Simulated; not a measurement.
# CH5FGeO2: single points with varied inputs

How do the results and run time of CH5FGeO2 respond when the settings are drawn wide?

Program: an electronic-structure code, Gaussian basis. Level of theory: the settings change from run to run. These are calculated values, not measurements.

### 1 The molecule

The geometry comes from an earlier relaxation with PBE0-D4 in a triple-zeta def2 set; it is a stationary point, not always the lowest conformer.

SMILES `[CH3][Ge]([OH])([OH])[F]`, 10 atoms, charge 0, spin multiplicity 1.

Atoms are counted from 1 here; the program's logs count them from 0.

Bond lengths: C1–Ge2 1.916 Å, C1–H6 1.090 Å, C1–H7 1.090 Å, C1–H8 1.089 Å, Ge2–O3 1.755 Å, Ge2–O4 1.764 Å, Ge2–F5 1.742 Å, O3–H9 0.961 Å, O4–H10 0.961 Å. Angles: Ge2–C1–H6 109.3°, Ge2–C1–H7 109.4°, Ge2–C1–H8 109.8°, H6–C1–H7 109.3°, H6–C1–H8 109.5°, H7–C1–H8 109.4°, C1–Ge2–O3 109.6°, C1–Ge2–O4 115.8°, C1–Ge2–F5 110.2°, O3–Ge2–O4 108.8°, O3–Ge2–F5 108.7°, O4–Ge2–F5 103.5°, Ge2–O3–H9 112.7°, Ge2–O4–H10 111.7°.

### 2 RPA/def2-SVPD

This run has atoms shaken by 0.15 Å, correlated electrons set to outside_noble_gas, high accuracy.

Input file in.yaml:

```yaml
crystal:
  periodic: [false, false, false]
  atoms:
    - {symbol: C, position_ang: [-1.294982, -0.515916, -0.642016]}
    - {symbol: Ge, position_ang: [0.330906, -0.148939, 0.094473]}
    - {symbol: O, position_ang: [0.704702, -0.686231, 1.713495]}
    - {symbol: O, position_ang: [1.114301, 0.521846, -0.871825]}
    - {symbol: F, position_ang: [-0.425457, 2.140674, 0.696722]}
    - {symbol: H, position_ang: [-2.089977, -0.796128, 0.348190]}
    - {symbol: H, position_ang: [-1.124309, -1.099028, -0.971438]}
    - {symbol: H, position_ang: [-1.608814, -0.170849, -1.397796]}
    - {symbol: H, position_ang: [1.971407, -0.182716, 1.846199]}
    - {symbol: H, position_ang: [1.568224, 1.115917, -1.204483]}
basis:
  gaussian: {orbitals: def2-SVPD}
hamiltonian: {xc: {name: HF}}
correlation: {method: rpa, electrons: outside_noble_gas}
accuracy: high
```

The run is started by

```console
$ dft run in.yaml --threads 4 --pin off --events-out ev --progress --plain --max-ram 10444MiB
```

Standard output:

```text
Functional definition: HF
  name "HF"
  cite "Fock, Z. Phys. 61, 126 (1930) doi:10.1007/BF01340294"
  parent pbe
  exchange = exact_x
  correlation = 0
3271 factors; integrals over basis functions are off by at most 4.6e-9 eV
mean field evaluation 1: about -64327.3105 eV, gradient 6.3e1 eV
mean field evaluation 2: about -64327.3908 eV, gradient 6.3e1 eV
mean field evaluation 4: about -64334.9628 eV, gradient 5.7e0 eV
mean field evaluation 8: about -64335.0714 eV, gradient 6.6e-1 eV
mean field evaluation 16: about -64335.0737 eV, gradient 1.8e-7 eV
mean field -64335.07371065 eV, -2364.2703509872 hartree, gradient 1.2e-8 eV, S^2 0.000000; 0 other end points of the search recorded, 0 dependent functions left out
18 core orbitals not correlated: weight in the atoms' cores, before any rotation towards them, 0.926 or more for the frozen orbitals, at most 0.065 for the correlated occupied ones
reference -64335.07371065 eV, -2364.2703509872 hartree; 16, 16 occupied and 133, 133 virtual orbitals, 3271 factors
Total energy: -64360.75524013 eV, -2365.2141297880 hartree
```

Wall time 5 s (4 threads of Intel Xeon 6975P-C, shared host); peak memory 0.95 GiB.

### 3 SPW92/6-31G

This run has charge +1, multiplicity 2, atoms shaken by 0.03 Å.

Input file in.yaml:

```yaml
crystal:
  periodic: [false, false, false]
  atoms:
    - {symbol: C, position_ang: [-1.274168, -0.636077, -0.443599]}
    - {symbol: Ge, position_ang: [0.317945, 0.271565, 0.169986]}
    - {symbol: O, position_ang: [0.861868, -0.631363, 1.579179]}
    - {symbol: O, position_ang: [1.511998, 0.412647, -0.991982]}
    - {symbol: F, position_ang: [0.010141, 1.905999, 0.602752]}
    - {symbol: H, position_ang: [-2.000062, -0.734826, 0.365859]}
    - {symbol: H, position_ang: [-1.118059, -1.570218, -0.848743]}
    - {symbol: H, position_ang: [-1.796834, -0.025491, -1.206338]}
    - {symbol: H, position_ang: [1.790802, -0.430250, 1.863016]}
    - {symbol: H, position_ang: [1.755963, 1.333382, -1.253198]}
basis:
  gaussian: {orbitals: 6-31G}
total_charge: 1
magnetization: {spin_polarized: true, initial_magnetization: 1}
hamiltonian: {xc: {name: SPW92}}
output: {forces: true}
```

Same command.

Standard output, cut to the lines that bear on the results:

```text
Functional definition: SPW92
  name "SPW92"
  cite "Dirac, Proc. Camb. Phil. Soc. 26, 376 (1930) doi:10.1017/S0305004100016108"
  cite "Slater, Phys. Rev. 81, 385 (1951) doi:10.1103/PhysRev.81.385"
  cite "Perdew & Wang, Phys. Rev. B 45, 13244 (1992) doi:10.1103/PhysRevB.45.13244"
[...]
1018 factors; their error is unknown
[...]
mean field -64284.55031791 eV, -2362.4136505499 hartree, gradient 1.2e-5 eV, S^2 0.751664; 8 other end points of the search recorded, 0 dependent functions left out
[...]
reference -64284.55035556 eV, -2362.4136519336 hartree; 34, 33 occupied and 41, 42 virtual orbitals, 1018 factors
Total energy: -64284.55035556 eV, -2362.4136519336 hartree
Atom 0 at    -1.274168    -0.636077    -0.443599 Å, force    -1.289822     2.391142     0.072767 eV/Å
Atom 1 at     0.317945     0.271565     0.169986 Å, force    -3.880861    -0.901104     1.341773 eV/Å
Atom 2 at     0.861868    -0.631363     1.579179 Å, force     0.401232    -0.124249     0.556780 eV/Å
Atom 3 at     1.511998     0.412647    -0.991982 Å, force     2.214454     0.195314    -1.995834 eV/Å
Atom 4 at     0.010141     1.905999     0.602752 Å, force    -0.297093     0.852229     0.343451 eV/Å
Atom 5 at    -2.000062    -0.734826     0.365859 Å, force     0.152320     0.118881     1.041327 eV/Å
Atom 6 at    -1.118059    -1.570218    -0.848743 Å, force     1.046336    -2.679310    -1.076687 eV/Å
Atom 7 at    -1.796834    -0.025491    -1.206338 Å, force     0.475060     0.306825    -0.119004 eV/Å
Atom 8 at     1.790802    -0.430250     1.863016 Å, force     0.504979    -0.441481     0.467771 eV/Å
Atom 9 at     1.755963     1.333382    -1.253198 Å, force     0.673395     0.281753    -0.632343 eV/Å
Dipole moment:     0.147614    -0.137119    -0.241774 e Å
```

Wall time 1.1 s (4 threads of Intel Xeon 6975P-C, shared host).

Largest force 4.204 eV/Å, ⟨S²⟩ 0.752.

### 4 rPW86-PBE/def2-TZVPP

Input file in.yaml:

```yaml
crystal:
  periodic: [false, false, false]
  atoms:
    - {symbol: C, position_ang: [-1.312335, -0.609068, -0.436100]}
    - {symbol: Ge, position_ang: [0.280848, 0.245729, 0.199297]}
    - {symbol: O, position_ang: [0.885909, -0.610193, 1.606576]}
    - {symbol: O, position_ang: [1.588132, 0.403189, -0.974432]}
    - {symbol: F, position_ang: [-0.061437, 1.892690, 0.652036]}
    - {symbol: H, position_ang: [-2.014718, -0.722609, 0.389169]}
    - {symbol: H, position_ang: [-1.062335, -1.592213, -0.834200]}
    - {symbol: H, position_ang: [-1.766543, -0.004943, -1.220516]}
    - {symbol: H, position_ang: [1.792311, -0.375923, 1.821900]}
    - {symbol: H, position_ang: [1.753067, 1.322242, -1.200631]}
basis:
  gaussian: {orbitals: def2-TZVPP}
hamiltonian: {xc: {name: rPW86-PBE}}
```

Launched as before.

Standard output:

```text
Functional definition: rPW86-PBE
  name "rPW86-PBE"
  cite "Murray, Lee & Langreth, J. Chem. Theory Comput. 5, 2754 (2009) doi:10.1021/ct900365q"
  cite "Perdew, Burke & Ernzerhof, Phys. Rev. Lett. 77, 3865 (1996) doi:10.1103/PhysRevLett.77.3865"
  parent pbe
  exchange = rpw86_x
  correlation = pbe_c
1291 factors; their error is unknown
mean field evaluation 1: about -64468.4085 eV, gradient 1.2e2 eV
mean field evaluation 2: about -64403.7261 eV, gradient 2.2e2 eV
mean field evaluation 4: about -64490.0551 eV, gradient 1.9e1 eV
mean field evaluation 8: about -64490.7027 eV, gradient 1.2e-1 eV
mean field evaluation 16: about -64490.6806 eV, gradient 4.9e-4 eV
mean field -64490.68056857 eV, -2369.9887975416 hartree, gradient 4.8e-5 eV, S^2 0.000000; 0 other end points of the search recorded, 0 dependent functions left out
reference -64490.68066835 eV, -2369.9888012084 hartree; 34, 34 occupied and 208, 208 virtual orbitals, 1291 factors
Total energy: -64490.68066835 eV, -2369.9888012084 hartree
```

It took 2.5 s on 4 threads of Intel Xeon 6975P-C, shared host.

### 5 PBE0/cc-pVTZ

Options: charge +1, multiplicity 2, finite nuclei, D4 dispersion.

Edit in.yaml of step 4 so:

```diff
@@ -14,3 +14,5 @@
 basis:
-  gaussian: {orbitals: def2-TZVPP}
-hamiltonian: {xc: {name: rPW86-PBE}}
+  gaussian: {orbitals: cc-pVTZ, nuclear_model: gaussian}
+total_charge: 1
+magnetization: {spin_polarized: true, initial_magnetization: 1}
+hamiltonian: {xc: {name: PBE0}, dispersion: d4}
```

Same command.

Standard output:

```text
Functional definition: PBE0
  name "PBE0"
  cite "Adamo & Barone, J. Chem. Phys. 110, 6158 (1999) doi:10.1063/1.478522"
  cite "Perdew, Burke & Ernzerhof, Phys. Rev. Lett. 77, 3865 (1996) doi:10.1103/PhysRevLett.77.3865"
  parent pbe
  parameter a = 0.25
  parameter kappa = 0.804
  parameter beta = 0.06672455060314922
  exchange = (1 - a)*pbe_x(kappa = kappa, mu = beta*pi^2/3) + a*exact_x
  correlation = pbe_c(beta = beta)
1367 factors; their error is unknown
mean field evaluation 1: about -64410.8605 eV, gradient 7.5e1 eV
mean field evaluation 2: about -64383.3013 eV, gradient 1.1e2 eV
mean field evaluation 4: about -64427.0117 eV, gradient 1.6e1 eV
mean field evaluation 8: about -64428.0383 eV, gradient 1.0e0 eV
mean field evaluation 16: about -64428.2441 eV, gradient 2.5e-2 eV
mean field evaluation 32: about -64428.2441 eV, gradient 4.1e-5 eV
mean field -64428.24409112 eV, -2367.6942993162 hartree, gradient 2.7e-5 eV, S^2 0.761047; 4 other end points of the search recorded, 0 dependent functions left out
reference -64428.24411953 eV, -2367.6943003605 hartree; 34, 33 occupied and 199, 200 virtual orbitals, 1367 factors
Total energy: -64428.38115986 eV, -2367.6993364997 hartree
```

It took 8.5 s on 4 threads of Intel Xeon 6975P-C, shared host; peak memory 0.84 GiB.

⟨S²⟩ 0.761.

### 6 B3LYP/cc-pVTZ-DK

Edit in.yaml of step 5 so:

```diff
@@ -14,5 +14,4 @@
 basis:
-  gaussian: {orbitals: cc-pVTZ, nuclear_model: gaussian}
-total_charge: 1
-magnetization: {spin_polarized: true, initial_magnetization: 1}
-hamiltonian: {xc: {name: PBE0}, dispersion: d4}
+  gaussian: {orbitals: cc-pVTZ-DK}
+hamiltonian: {xc: {name: B3LYP}}
+output: {forces: true}
```

Same command.

Standard output, cut to the lines that bear on the results:

```text
Functional definition: B3LYP
  name "B3LYP"
  cite "Stephens, Devlin, Chabalowski & Frisch, J. Phys. Chem. 98, 11623 (1994) doi:10.1021/j100096a001"
  cite "Becke, Phys. Rev. A 38, 3098 (1988) doi:10.1103/PhysRevA.38.3098"
  cite "Lee, Yang & Parr, Phys. Rev. B 37, 785 (1988) doi:10.1103/PhysRevB.37.785"
  cite "Vosko, Wilk & Nusair, Can. J. Phys. 58, 1200 (1980) doi:10.1139/p80-159"
[...]
1363 factors; their error is unknown
[...]
mean field -65054.52583648 eV, -2390.7097289494 hartree, gradient 3.0e-5 eV, S^2 0.000000; 0 other end points of the search recorded, 0 dependent functions left out
[...]
reference -65054.52608621 eV, -2390.7097381267 hartree; 34, 34 occupied and 199, 199 virtual orbitals, 1363 factors
Total energy: -65054.52608621 eV, -2390.7097381267 hartree
Relativity: scalar
Atom 0 at    -1.312335    -0.609068    -0.436100 Å, force    -0.205736    -0.110873    -0.075495 eV/Å
Atom 1 at     0.280848     0.245729     0.199297 Å, force    -0.078411    -0.109087    -0.069783 eV/Å
Atom 2 at     0.885909    -0.610193     1.606576 Å, force     0.008120    -0.132709     0.175568 eV/Å
Atom 3 at     1.588132     0.403189    -0.974432 Å, force     0.174289    -0.059763    -0.149435 eV/Å
Atom 4 at    -0.061437     1.892690     0.652036 Å, force    -0.062778     0.277460     0.086428 eV/Å
Atom 5 at    -2.014718    -0.722609     0.389169 Å, force     0.044927     0.009185    -0.049455 eV/Å
Atom 6 at    -1.062335    -1.592213    -0.834200 Å, force    -0.009173     0.062332     0.026323 eV/Å
Atom 7 at    -1.766543    -0.004943    -1.220516 Å, force     0.032044    -0.032766     0.050361 eV/Å
Atom 8 at     1.792311    -0.375923     1.821900 Å, force     0.079260     0.016025     0.028758 eV/Å
Atom 9 at     1.753067     1.322242    -1.200631 Å, force     0.017460     0.080196    -0.023269 eV/Å
Dipole moment:    -0.040577    -0.066356    -0.216208 e Å
```

Run time: 2.8 s. Hardware: 4 threads of Intel Xeon 6975P-C, shared host; peak memory 0.69 GiB.

Largest force 0.297 eV/Å, dipole 1.10 D.

[end of part 1 of 2]
